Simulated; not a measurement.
# CSSe: reading failed and doubtful runs

Aim: try 3 inputs for CSSe as typed, read how each ends, and find what has to change.

Method: the settings change from run to run; program: unnamed code, Gaussian basis.

### Step 1. The molecule

An earlier PBE0-D4 in a triple-zeta def2 set relaxation fixed the geometry.

SMILES `S=C=[Se]`, 3 atoms, charge 0, spin multiplicity 1.

Atoms are counted from 1 here; the program's logs count them from 0.

Bond lengths: S1–C2 1.545 Å, C2–Se3 1.692 Å. Angles: S1–C2–Se3 180.0°.

Coordinates:

```mol
CSSe
  3D, bonds by distance, orders not assigned

  3  2  0  0  0  0  0  0  0  0999 V2000
    1.1367   -1.0138    0.5012 S   0  0
    0.0315   -0.0522    0.0112 C   0  0
   -1.1792    1.0012   -0.5256 Se  0  0
  1  2  8  0
  2  3  8  0
M  END
```

### Step 2. Try 1

Contents of in.yaml:

```yaml
crystal:
  periodic: [false, false, false]
  atoms:
    - {symbol: S, position_ang: [1.136705, -1.013822, 0.501235]}
    - {symbol: C, position_ang: [0.031509, -0.052209, 0.011207]}
    - {symbol: Se, position_ang: [-1.179214, 1.001231, -0.525641]}
basis:
  gaussian: {orbitals: "6-31G*"}
total_charge: -1
magnetization: {spin_polarized: true, initial_magnetization: 1}
hamiltonian: {xc: {name: r2SCAN50}}
kpoints: {mp_grid: {grid: [2, 2, 2]}}
output: {forces: true}
```

Command:

```
> dft run in.yaml --threads 2 --pin off --events-out ev --progress --plain --max-ram 4352MiB
```

What it wrote:

```text
Error: invalid value for `basis.gaussian`: such a run doesn't read kpoints; remove what it names
```

Run time: 0.05 s. Hardware: 2 threads of AMD EPYC 9R14, shared host.

Diagnosis: Refused before any calculation. The input holds a key that doesn't belong there. It also asks for charge -1 and multiplicity 2, another species or state than the molecule above. 

### Step 3. Try 2

Contents of in.yaml:

```yaml
crystal:
  periodic: [false, false, false]
  atoms:
    - {symbol: S, position_ang: [2.500750, -2.230408, 1.102717]}
    - {symbol: C, position_ang: [0.069320, -0.114861, 0.024656]}
    - {symbol: Se, position_ang: [-2.594270, 2.202709, -1.156411]}
basis:
  gaussian: {orbitals: def2-TZVP, final_grid: {core_spheres: 5, valence_spheres: 4, degree: 11}}
hamiltonian: {xc: {name: B2GP-PLYP}}
```

Same command.

What it wrote (excerpt; [...] marks lines left out):

```text
Functional definition: B2GP-PLYP
  name "B2GP-PLYP"
  cite "Karton, Tarnopolsky, Lamère, Schatz & Martin, J. Phys. Chem. A 112, 12868 (2008) doi:10.1021/jp801805p"
  cite "Becke, Phys. Rev. A 38, 3098 (1988) doi:10.1103/PhysRevA.38.3098"
  cite "Lee, Yang & Parr, Phys. Rev. B 37, 785 (1988) doi:10.1103/PhysRevB.37.785"
[...]
725 factors; integrals over basis functions are off by at most 7.5e-4 eV
[...]
mean field -77182.03992892 eV, -2836.3876515222 hartree, gradient 7.2e-7 eV, S^2 0.000000; 9 other end points of the search recorded, 0 dependent functions left out; unrestricted orbitals would lower it
15 core orbitals not correlated: weight in the atoms' cores, before any rotation towards them, 1.000 or more for the frozen orbitals, at most 0.000 for the correlated occupied ones
reference -77182.04000088 eV, -2836.3876541667 hartree; 13, 13 occupied and 88, 88 virtual orbitals, 725 factors
second order -14.36985344 eV of doubles, -0.00000000 eV of singles
Total energy: -77187.21314812 eV, -2836.5777638213 hartree
```

Wall time 6.5 s (2 threads of AMD EPYC 9R14, shared host).

**Diagnosis.** It ended without an error, which proves nothing about the input. The geometry is stretched to more than twice its size. The shortest distance is 3.40 Å (S1–C2), against 1.54 Å in the relaxed molecule. Its energy is no property of the relaxed molecule. Cure: use the relaxed coordinates.

### Step 4. Try 3

Contents of in.yaml:

```yaml
crystal:
  periodic: [false, false, false]
  atoms:
    - {symbol: S, position_ang: [1.103448, -0.978379, 0.504520]}
    - {symbol: C, position_ang: [-0.044837, -0.009392, 0.025659]}
    - {symbol: Se, position_ang: [-1.160984, 1.081581, -0.539688]}
basis:
  gaussian: {orbitals: pcseg-2, fitting: {mean_field: cc-pVTZ-jkfit}}
magnetization: {spin_polarized: true, initial_magnetization: 1}
hamiltonian: {xc: {name: B2GP-PLYP}, pseudopotentials: {relativity: scalar}}
accuracy: high
```

Same command.

What it wrote:

```text
Error: a molecule whose nuclei and cores have a total charge of 56 cannot have a net charge of 0 together with 1 unpaired electrons
```

Run time: 0.05 s. Hardware: 2 threads of AMD EPYC 9R14, shared host.

What is wrong: Refused before any calculation. The number of unpaired electrons doesn't fit the electron count. Its coordinates are also moved off the relaxed structure. Fix: make charge and initial_magnetization agree: an even electron count takes an even number of unpaired electrons.

### Step 5. How the tries ended

| try | level | ended | cause | time |
| --- | --- | --- | --- | --- |
| 1 | r2SCAN50/6-31G* | refused | the input holds a key that doesn't belong there | 0.05 s |
| 2 | B2GP-PLYP/def2-TZVP | converged | the geometry is stretched to more than twice its size | 6.5 s |
| 3 | B2GP-PLYP/pcseg-2 | refused | the number of unpaired electrons doesn't fit the electron count | 0.05 s |

2 refused, 1 converged. A refusal costs next to no computing time. The dangerous case is the input that converges on a wrong geometry, charge, spin, basis or grid: often only a look at the input shows it.
